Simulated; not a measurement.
**C₄H₉CuO: a spread of methods and bases**

How do the results and run time of C₄H₉CuO respond when the settings are drawn wide?

Computed with an electronic-structure code, Gaussian basis. Level: the settings change from run to run.

## Step 1: The relaxed structure

The geometry comes from an earlier relaxation with PBE0-D4 in a triple-zeta def2 set; it is a stationary point, not always the lowest conformer.

SMILES `CC(C)(C)[O][Cu]`, 15 atoms, charge 0, spin multiplicity 1.

Atoms are counted from 1 here; the program's logs count them from 0.

Bond lengths: C1–C2 1.526 Å, C1–H7 1.092 Å, C1–H8 1.094 Å, C1–H9 1.097 Å, C2–C3 1.530 Å, C2–C4 1.526 Å, C2–O5 1.398 Å, C3–H10 1.092 Å, C3–H11 1.093 Å, C3–H12 1.092 Å, C4–H13 1.092 Å, C4–H14 1.094 Å, C4–H15 1.097 Å, O5–Cu6 1.798 Å. Angles: C2–C1–H7 109.9°, C2–C1–H8 112.3°, C2–C1–H9 109.8°, H7–C1–H8 108.7°, H7–C1–H9 108.1°, H8–C1–H9 108.0°, C1–C2–C3 109.6°, C1–C2–C4 109.8°, C1–C2–O5 110.9°, C3–C2–C4 109.6°, C3–C2–O5 106.0°, C4–C2–O5 110.9°, C2–C3–H10 109.8°, C2–C3–H11 111.4°, C2–C3–H12 109.8°, H10–C3–H11 108.8°, H10–C3–H12 108.2°, H11–C3–H12 108.8° and more.

## Step 2: SVWN5/def2-SVP

The input, in.yaml:

```yaml
crystal:
  periodic: [false, false, false]
  atoms:
    - {symbol: C, position_ang: [-0.479295, -0.597002, 1.207171]}
    - {symbol: C, position_ang: [0.123129, 0.195742, 0.050099]}
    - {symbol: C, position_ang: [1.452909, -0.434920, -0.367193]}
    - {symbol: C, position_ang: [-0.839093, 0.194011, -1.134930]}
    - {symbol: O, position_ang: [0.424519, 1.502917, 0.445266]}
    - {symbol: Cu, position_ang: [-0.898780, 2.580619, 1.012134]}
    - {symbol: H, position_ang: [0.193122, -0.567821, 2.067299]}
    - {symbol: H, position_ang: [-0.664797, -1.641843, 0.941528]}
    - {symbol: H, position_ang: [-1.434934, -0.148811, 1.505704]}
    - {symbol: H, position_ang: [1.893607, 0.139705, -1.184089]}
    - {symbol: H, position_ang: [1.318652, -1.468926, -0.695697]}
    - {symbol: H, position_ang: [2.148424, -0.420192, 0.474094]}
    - {symbol: H, position_ang: [-0.424199, 0.789398, -1.951134]}
    - {symbol: H, position_ang: [-1.040426, -0.815952, -1.503859]}
    - {symbol: H, position_ang: [-1.794840, 0.642375, -0.836994]}
basis:
  gaussian: {orbitals: def2-SVP}
hamiltonian: {xc: {name: SVWN5}}
```

Launch:

```sh
> dft run in.yaml --threads 2 --pin off --events-out ev --progress --plain --max-ram 22528MiB --backend cpu
```

What it wrote:

```text
Functional definition: SVWN5
  name "SVWN5"
  cite "Dirac, Proc. Camb. Phil. Soc. 26, 376 (1930) doi:10.1017/S0305004100016108"
  cite "Slater, Phys. Rev. 81, 385 (1951) doi:10.1103/PhysRev.81.385"
  cite "Vosko, Wilk & Nusair, Can. J. Phys. 58, 1200 (1980) doi:10.1139/p80-159"
  exchange = slater_x
  correlation = vwn5_c
1681 factors; their error is unknown
mean field evaluation 1: about -50820.2798 eV, gradient 9.4e1 eV
mean field evaluation 2: about -50671.4633 eV, gradient 2.5e2 eV
mean field evaluation 4: about -50840.5737 eV, gradient 2.1e1 eV
mean field evaluation 8: about -50841.2819 eV, gradient 7.3e-1 eV
mean field evaluation 16: about -50841.2094 eV, gradient 1.6e-3 eV
mean field -50841.20942864 eV, -1868.3799850929 hartree, gradient 5.7e-5 eV, S^2 0.000000; 1 other end points of the search recorded, 0 dependent functions left out
reference -50841.20948183 eV, -1868.3799870479 hartree; 35, 35 occupied and 111, 111 virtual orbitals, 1681 factors
Total energy: -50841.20948183 eV, -1868.3799870479 hartree
```

Run time: 1.7 s. Hardware: 2 threads of AMD EPYC 7R13, shared host.

## Step 3: rPW86-PBE/6-31G

Set apart from the defaults: charge +1, multiplicity 2, D4 dispersion.

Edit in.yaml of step 2 so:

```diff
@@ -19,3 +19,6 @@
 basis:
-  gaussian: {orbitals: def2-SVP}
-hamiltonian: {xc: {name: SVWN5}}
+  gaussian: {orbitals: 6-31G}
+total_charge: 1
+magnetization: {spin_polarized: true, initial_magnetization: 1}
+hamiltonian: {xc: {name: rPW86-PBE}, dispersion: d4}
+output: {forces: true}
```

The command is unchanged.

What it wrote:

```text
Functional definition: rPW86-PBE
  name "rPW86-PBE"
  cite "Murray, Lee & Langreth, J. Chem. Theory Comput. 5, 2754 (2009) doi:10.1021/ct900365q"
  cite "Perdew, Burke & Ernzerhof, Phys. Rev. Lett. 77, 3865 (1996) doi:10.1103/PhysRevLett.77.3865"
  parent pbe
  exchange = rpw86_x
  correlation = pbe_c
1157 factors; integrals over basis functions are off by at most 2.1e-4 eV
mean field evaluation 1: about -50971.4424 eV, gradient 7.5e1 eV
mean field evaluation 2: about -50661.1657 eV, gradient 2.1e2 eV
mean field evaluation 4: about -50991.6960 eV, gradient 5.7e1 eV
mean field evaluation 8: about -50999.4749 eV, gradient 2.4e0 eV
mean field evaluation 16: about -50999.4680 eV, gradient 5.5e-3 eV
mean field evaluation 32: about -50994.5168 eV, gradient 3.1e1 eV
mean field evaluation 64: about -50995.4014 eV, gradient 7.4e0 eV
mean field evaluation 96: about -50999.1454 eV, gradient 7.9e-2 eV
mean field -50999.46802098 eV, -1874.1958810900 hartree, gradient 9.5e-6 eV, S^2 0.752543; 10 other end points of the search recorded, 0 dependent functions left out
the calculation of the forces begins
reference -50999.46813604 eV, -1874.1958853185 hartree; 35, 34 occupied and 57, 58 virtual orbitals, 1157 factors
Total energy: -50999.83489169 eV, -1874.2093633401 hartree
Atom 0 at    -0.479295    -0.597002     1.207171 Å, force    -0.369988     0.123911     0.888366 eV/Å
Atom 1 at     0.123129     0.195742     0.050099 Å, force     0.513753    -2.242871    -0.836814 eV/Å
Atom 2 at     1.452909    -0.434920    -0.367193 Å, force     0.559914     0.023194    -0.078137 eV/Å
Atom 3 at    -0.839093     0.194011    -1.134930 Å, force    -0.583114     0.592551    -0.499389 eV/Å
Atom 4 at     0.424519     1.502917     0.445266 Å, force    -0.948865     2.430214     0.966461 eV/Å
Atom 5 at    -0.898780     2.580619     1.012134 Å, force     0.859806    -0.891207    -0.432852 eV/Å
Atom 6 at     0.193122    -0.567821     2.067299 Å, force     0.162183    -0.067877     0.203100 eV/Å
Atom 7 at    -0.664797    -1.641843     0.941528 Å, force     0.033203    -0.058505    -0.206937 eV/Å
Atom 8 at    -1.434934    -0.148811     1.505704 Å, force    -0.326301     0.150601     0.093744 eV/Å
Atom 9 at     1.893607     0.139705    -1.184089 Å, force     0.152083     0.074201    -0.210559 eV/Å
Atom 10 at     1.318652    -1.468926    -0.695697 Å, force    -0.114332    -0.143350    -0.030851 eV/Å
Atom 11 at     2.148424    -0.420192     0.474094 Å, force     0.209459    -0.051800     0.162653 eV/Å
Atom 12 at    -0.424199     0.789398    -1.951134 Å, force     0.094334     0.081117    -0.238210 eV/Å
Atom 13 at    -1.040426    -0.815952    -1.503859 Å, force     0.082258    -0.166517     0.112992 eV/Å
Atom 14 at    -1.794840     0.642375    -0.836994 Å, force    -0.324394     0.146338     0.106434 eV/Å
Dipole moment:    -0.605408     0.479804     0.254886 e Å
```

Run time: 24 s. Hardware: 2 threads of AMD EPYC 7R13, shared host.

Largest force 2.782 eV/Å, ⟨S²⟩ 0.753.

## Step 4: B3LYP/def2-TZVPP

This run has charge -1, multiplicity 2, restricted open-shell orbitals, finite nuclei.

Edit in.yaml of step 3 so:

```diff
@@ -19,6 +19,5 @@
 basis:
-  gaussian: {orbitals: 6-31G}
-total_charge: 1
-magnetization: {spin_polarized: true, initial_magnetization: 1}
-hamiltonian: {xc: {name: rPW86-PBE}, dispersion: d4}
-output: {forces: true}
+  gaussian: {orbitals: def2-TZVPP, nuclear_model: gaussian}
+total_charge: -1
+magnetization: {spin_polarized: false, initial_magnetization: 1}
+hamiltonian: {xc: {name: B3LYP}}
```

Launch:

```sh
> dft run in.yaml --threads 2 --pin off --events-out ev --progress --plain --max-ram 22528MiB --backend cuda --devices 0, --max-vram 18GiB
```

What it wrote:

```text
Functional definition: B3LYP
  name "B3LYP"
  cite "Stephens, Devlin, Chabalowski & Frisch, J. Phys. Chem. 98, 11623 (1994) doi:10.1021/j100096a001"
  cite "Becke, Phys. Rev. A 38, 3098 (1988) doi:10.1103/PhysRevA.38.3098"
  cite "Lee, Yang & Parr, Phys. Rev. B 37, 785 (1988) doi:10.1103/PhysRevB.37.785"
  cite "Vosko, Wilk & Nusair, Can. J. Phys. 58, 1200 (1980) doi:10.1139/p80-159"
  parameter a0 = 0.2
  parameter ax = 0.72
  parameter ac = 0.81
  exchange = (1 - a0 - ax)*slater_x + ax*b88_x + a0*exact_x
  correlation = (1 - ac)*vwn_rpa_c + ac*lyp_c
1975 factors; their error is unknown
mean field evaluation 1: about -50977.7071 eV, gradient 6.8e1 eV
mean field evaluation 2: about -50951.4466 eV, gradient 1.2e2 eV
mean field evaluation 4: about -50987.2676 eV, gradient 1.3e1 eV
mean field evaluation 8: about -50987.5433 eV, gradient 5.0e-1 eV
mean field evaluation 16: about -50987.5447 eV, gradient 1.5e-3 eV
mean field -50987.54472632 eV, -1873.7577080932 hartree, gradient 2.7e-5 eV, S^2 0.750000; 0 other end points of the search recorded, 0 dependent functions left out
reference -50987.54501802 eV, -1873.7577188129 hartree; 36, 35 occupied and 309, 310 virtual orbitals, 1975 factors
Total energy: -50987.54501802 eV, -1873.7577188129 hartree
```

Run time: 5.5 s. Hardware: 1 × H100 (card shared with other runs) with 2 threads of AMD EPYC 7R13, shared host; peak host memory 0.95 GiB.

## Step 5: SPW92/def2-SVPD

Set apart from the defaults: coordinates scaled by 0.92.

The input, in.yaml:

```yaml
crystal:
  periodic: [false, false, false]
  atoms:
    - {symbol: C, position_ang: [-0.440951, -0.549242, 1.110598]}
    - {symbol: C, position_ang: [0.113278, 0.180082, 0.046091]}
    - {symbol: C, position_ang: [1.336676, -0.400126, -0.337818]}
    - {symbol: C, position_ang: [-0.771965, 0.178490, -1.044135]}
    - {symbol: O, position_ang: [0.390558, 1.382684, 0.409644]}
    - {symbol: Cu, position_ang: [-0.826877, 2.374169, 0.931163]}
    - {symbol: H, position_ang: [0.177672, -0.522395, 1.901916]}
    - {symbol: H, position_ang: [-0.611613, -1.510495, 0.866205]}
    - {symbol: H, position_ang: [-1.320139, -0.136906, 1.385248]}
    - {symbol: H, position_ang: [1.742118, 0.128529, -1.089362]}
    - {symbol: H, position_ang: [1.213160, -1.351412, -0.640041]}
    - {symbol: H, position_ang: [1.976550, -0.386577, 0.436167]}
    - {symbol: H, position_ang: [-0.390263, 0.726247, -1.795044]}
    - {symbol: H, position_ang: [-0.957192, -0.750676, -1.383550]}
    - {symbol: H, position_ang: [-1.651253, 0.590985, -0.770035]}
basis:
  gaussian: {orbitals: def2-SVPD}
hamiltonian: {xc: {name: SPW92}}
```

Launch:

```sh
> dft run in.yaml --threads 2 --pin off --events-out ev --progress --plain --max-ram 22528MiB --backend cpu
```

What it wrote:

```text
Functional definition: SPW92
  name "SPW92"
  cite "Dirac, Proc. Camb. Phil. Soc. 26, 376 (1930) doi:10.1017/S0305004100016108"
  cite "Slater, Phys. Rev. 81, 385 (1951) doi:10.1103/PhysRev.81.385"
  cite "Perdew & Wang, Phys. Rev. B 45, 13244 (1992) doi:10.1103/PhysRevB.45.13244"
  exchange = slater_x
  correlation = pw_c
1837 factors; their error is unknown
mean field evaluation 1: about -50812.0938 eV, gradient 1.1e2 eV
mean field evaluation 2: about -50544.1281 eV, gradient 3.4e2 eV
mean field evaluation 4: about -50834.7057 eV, gradient 5.1e1 eV
mean field evaluation 8: about -50838.6298 eV, gradient 3.8e-1 eV
mean field evaluation 16: about -50838.5316 eV, gradient 1.3e-3 eV
mean field -50838.53155779 eV, -1868.2815751543 hartree, gradient 4.8e-5 eV, S^2 0.000000; 0 other end points of the search recorded, 0 dependent functions left out
reference -50838.53161457 eV, -1868.2815772410 hartree; 35, 35 occupied and 174, 174 virtual orbitals, 1837 factors
Total energy: -50838.53161457 eV, -1868.2815772410 hartree
```

It took 3 s on 2 threads of AMD EPYC 7R13, shared host.

## Step 6: B2GP-PLYP/cc-pVTZ

Set apart from the defaults: charge +1, multiplicity 2, finite nuclei, a point charge of 0.50 e beside it.

The input, in.yaml:

```yaml
crystal:
  periodic: [false, false, false]
  atoms:
    - {symbol: C, position_ang: [-0.479295, -0.597002, 1.207171]}
    - {symbol: C, position_ang: [0.123129, 0.195742, 0.050099]}
    - {symbol: C, position_ang: [1.452909, -0.434920, -0.367193]}
    - {symbol: C, position_ang: [-0.839093, 0.194011, -1.134930]}
    - {symbol: O, position_ang: [0.424519, 1.502917, 0.445266]}
    - {symbol: Cu, position_ang: [-0.898780, 2.580619, 1.012134]}
    - {symbol: H, position_ang: [0.193122, -0.567821, 2.067299]}
    - {symbol: H, position_ang: [-0.664797, -1.641843, 0.941528]}
    - {symbol: H, position_ang: [-1.434934, -0.148811, 1.505704]}
    - {symbol: H, position_ang: [1.893607, 0.139705, -1.184089]}
    - {symbol: H, position_ang: [1.318652, -1.468926, -0.695697]}
    - {symbol: H, position_ang: [2.148424, -0.420192, 0.474094]}
    - {symbol: H, position_ang: [-0.424199, 0.789398, -1.951134]}
    - {symbol: H, position_ang: [-1.040426, -0.815952, -1.503859]}
    - {symbol: H, position_ang: [-1.794840, 0.642375, -0.836994]}
basis:
  gaussian: {orbitals: cc-pVTZ, nuclear_model: gaussian, point_charges: [{charge: 0.50, position_ang: [5.899, 0.807, -0.230]}]}
total_charge: 1
magnetization: {spin_polarized: true, initial_magnetization: 1}
hamiltonian: {xc: {name: B2GP-PLYP}}
output: {forces: true}
```

Launch:

```sh
> dft run in.yaml --threads 2 --pin off --events-out ev --progress --plain --max-ram 22528MiB --backend cuda --devices 0, --max-vram 18GiB
```

What it wrote:

```text
Functional definition: B2GP-PLYP
  name "B2GP-PLYP"
  cite "Karton, Tarnopolsky, Lamère, Schatz & Martin, J. Phys. Chem. A 112, 12868 (2008) doi:10.1021/jp801805p"
  cite "Becke, Phys. Rev. A 38, 3098 (1988) doi:10.1103/PhysRevA.38.3098"
  cite "Lee, Yang & Parr, Phys. Rev. B 37, 785 (1988) doi:10.1103/PhysRevB.37.785"
  parameter a = 0.65
  parameter c = 0.36
  exchange = (1 - a)*b88_x + a*exact_x
  correlation = (1 - c)*lyp_c + c*(mp2_os + mp2_ss)
2056 factors; integrals over basis functions are off by at most 9.9e-4 eV
mean field evaluation 1: about -50927.1620 eV, gradient 8.5e1 eV
mean field evaluation 2: about -50927.3124 eV, gradient 8.5e1 eV
mean field evaluation 4: about -50941.0978 eV, gradient 2.7e1 eV
mean field evaluation 8: about -50943.7415 eV, gradient 1.1e0 eV
mean field evaluation 16: about -50943.7677 eV, gradient 2.1e-2 eV
mean field evaluation 32: about -50943.7677 eV, gradient 1.2e-4 eV
mean field -50943.76771303 eV, -1872.1489325280 hartree, gradient 4.3e-6 eV, S^2 0.759611; 2 other end points of the search recorded, 0 dependent functions left out
10 core orbitals not correlated: weight in the atoms' cores, before any rotation towards them, 1.000 or more for the frozen orbitals, at most 0.000 for the correlated occupied ones
reference -50943.76784623 eV, -1872.1489374227 hartree; 25, 24 occupied and 309, 310 virtual orbitals, 2056 factors
second order -55.29761394 eV of doubles, -0.00000000 eV of singles
the calculation of the forces begins
Total energy: -50963.67498724 eV, -1872.8805113616 hartree
Atom 0 at    -0.479295    -0.597002     1.207171 Å, force    -0.446729     0.499676     1.020322 eV/Å
Atom 1 at     0.123129     0.195742     0.050099 Å, force     1.538914    -1.617530    -0.783197 eV/Å
Atom 2 at     1.452909    -0.434920    -0.367193 Å, force     0.253579    -0.062739    -0.073709 eV/Å
Atom 3 at    -0.839093     0.194011    -1.134930 Å, force    -0.655265     0.962699    -0.359125 eV/Å
Atom 4 at     0.424519     1.502917     0.445266 Å, force    -0.411829    -0.456187    -0.084875 eV/Å
Atom 5 at    -0.898780     2.580619     1.012134 Å, force    -0.577107     0.686299     0.314906 eV/Å
Atom 6 at     0.193122    -0.567821     2.067299 Å, force    -0.131017    -0.100586    -0.130757 eV/Å
Atom 7 at    -0.664797    -1.641843     0.941528 Å, force     0.163393     0.373149    -0.217828 eV/Å
Atom 8 at    -1.434934    -0.148811     1.505704 Å, force     0.099302    -0.194229     0.005301 eV/Å
Atom 9 at     1.893607     0.139705    -1.184089 Å, force    -0.086639    -0.138841     0.060707 eV/Å
Atom 10 at     1.318652    -1.468926    -0.695697 Å, force     0.014197     0.262053     0.087064 eV/Å
Atom 11 at     2.148424    -0.420192     0.474094 Å, force    -0.116580    -0.082608    -0.098039 eV/Å
Atom 12 at    -0.424199     0.789398    -1.951134 Å, force    -0.098176    -0.171083     0.075483 eV/Å
Atom 13 at    -1.040426    -0.815952    -1.503859 Å, force     0.249308     0.183848     0.341565 eV/Å
Atom 14 at    -1.794840     0.642375    -0.836994 Å, force     0.076113    -0.143070    -0.144504 eV/Å
Dipole moment:    -0.639110     0.368614     0.213758 e Å
```

Run time: 26 s. Hardware: 1 × H100 (card shared with other runs) with 2 threads of AMD EPYC 7R13, shared host; peak host memory 2.4 GiB.

Largest force 2.366 eV/Å, ⟨S²⟩ 0.760.

## Step 7: PBE0-DH/6-31G

Set apart from the defaults: charge +1, multiplicity 2, the search for lower states set to light.

Edit in.yaml of step 6 so:

```diff
@@ -19,6 +19,7 @@
 basis:
-  gaussian: {orbitals: cc-pVTZ, nuclear_model: gaussian, point_charges: [{charge: 0.50, position_ang: [5.899, 0.807, -0.230]}]}
+  gaussian: {orbitals: 6-31G}
 total_charge: 1
 magnetization: {spin_polarized: true, initial_magnetization: 1}
-hamiltonian: {xc: {name: B2GP-PLYP}}
+hamiltonian: {xc: {name: PBE0-DH}}
+scf: {lower_state_search: light}
 output: {forces: true}
```

Launch:

```sh
> dft run in.yaml --threads 2 --pin off --events-out ev --progress --plain --max-ram 22528MiB --backend cpu
```

What it wrote:

```text
Functional definition: PBE0-DH
  name "PBE0-DH"
  cite "Brémond & Adamo, J. Chem. Phys. 135, 024106 (2011) doi:10.1063/1.3604569"
  cite "Perdew, Burke & Ernzerhof, Phys. Rev. Lett. 77, 3865 (1996) doi:10.1103/PhysRevLett.77.3865"
  parameter a = 1/2
  parameter c = 1/8
  exchange = (1 - a)*pbe_x + a*exact_x
  correlation = (1 - c)*pbe_c + c*(mp2_os + mp2_ss)
1157 factors; integrals over basis functions are off by at most 2.1e-4 eV
mean field evaluation 1: about -50928.0824 eV, gradient 6.8e1 eV
mean field evaluation 2: about -50928.0694 eV, gradient 6.8e1 eV
mean field evaluation 4: about -50936.5813 eV, gradient 3.7e1 eV
mean field evaluation 8: about -50942.2878 eV, gradient 8.4e-1 eV
mean field evaluation 16: about -50942.3027 eV, gradient 1.2e-2 eV
mean field evaluation 32: about -50942.1721 eV, gradient 4.4e0 eV
mean field evaluation 64: about -50940.7027 eV, gradient 1.7e1 eV
mean field evaluation 96: about -50942.3150 eV, gradient 3.1e-1 eV
mean field -50942.32314593 eV, -1872.0958456663 hartree, gradient 2.4e-6 eV, S^2 0.766557; 12 other end points of the search recorded, 0 dependent functions left out
10 core orbitals not correlated: weight in the atoms' cores, before any rotation towards them, 1.000 or more for the frozen orbitals, at most 0.000 for the correlated occupied ones
reference -50942.32316858 eV, -1872.0958464984 hartree; 25, 24 occupied and 57, 58 virtual orbitals, 1157 factors
second order -26.91460353 eV of doubles, -0.00000000 eV of singles
the calculation of the forces begins
Total energy: -50945.68749402 eV, -1872.2194831780 hartree
Atom 0 at    -0.479295    -0.597002     1.207171 Å, force     0.135185     0.392945     0.449073 eV/Å
Atom 1 at     0.123129     0.195742     0.050099 Å, force    -0.315717    -2.297406    -0.727304 eV/Å
Atom 2 at     1.452909    -0.434920    -0.367193 Å, force     0.669252     0.259184    -0.015363 eV/Å
Atom 3 at    -0.839093     0.194011    -1.134930 Å, force     0.044228     0.593075    -0.143315 eV/Å
Atom 4 at     0.424519     1.502917     0.445266 Å, force    -1.191962     1.894731     0.822743 eV/Å
Atom 5 at    -0.898780     2.580619     1.012134 Å, force     1.147785    -1.029020    -0.523577 eV/Å
Atom 6 at     0.193122    -0.567821     2.067299 Å, force    -0.023995    -0.090107    -0.001851 eV/Å
Atom 7 at    -0.664797    -1.641843     0.941528 Å, force     0.006929     0.232352    -0.045383 eV/Å
Atom 8 at    -1.434934    -0.148811     1.505704 Å, force    -0.134049    -0.046582     0.042399 eV/Å
Atom 9 at     1.893607     0.139705    -1.184089 Å, force    -0.000721    -0.073028     0.019564 eV/Å
Atom 10 at     1.318652    -1.468926    -0.695697 Å, force    -0.189215     0.150781     0.079969 eV/Å
Atom 11 at     2.148424    -0.420192     0.474094 Å, force    -0.012636    -0.046847    -0.057885 eV/Å
Atom 12 at    -0.424199     0.789398    -1.951134 Å, force    -0.030788    -0.075329    -0.045812 eV/Å
Atom 13 at    -1.040426    -0.815952    -1.503859 Å, force     0.039976     0.159522     0.170381 eV/Å
Atom 14 at    -1.794840     0.642375    -0.836994 Å, force    -0.144272    -0.024271    -0.023637 eV/Å
Dipole moment:    -0.772943     0.795941     0.387318 e Å
```

It took 65 s on 2 threads of AMD EPYC 7R13, shared host.

Largest force 2.430 eV/Å, ⟨S²⟩ 0.767.

(Part 1 of 2 ends here.)
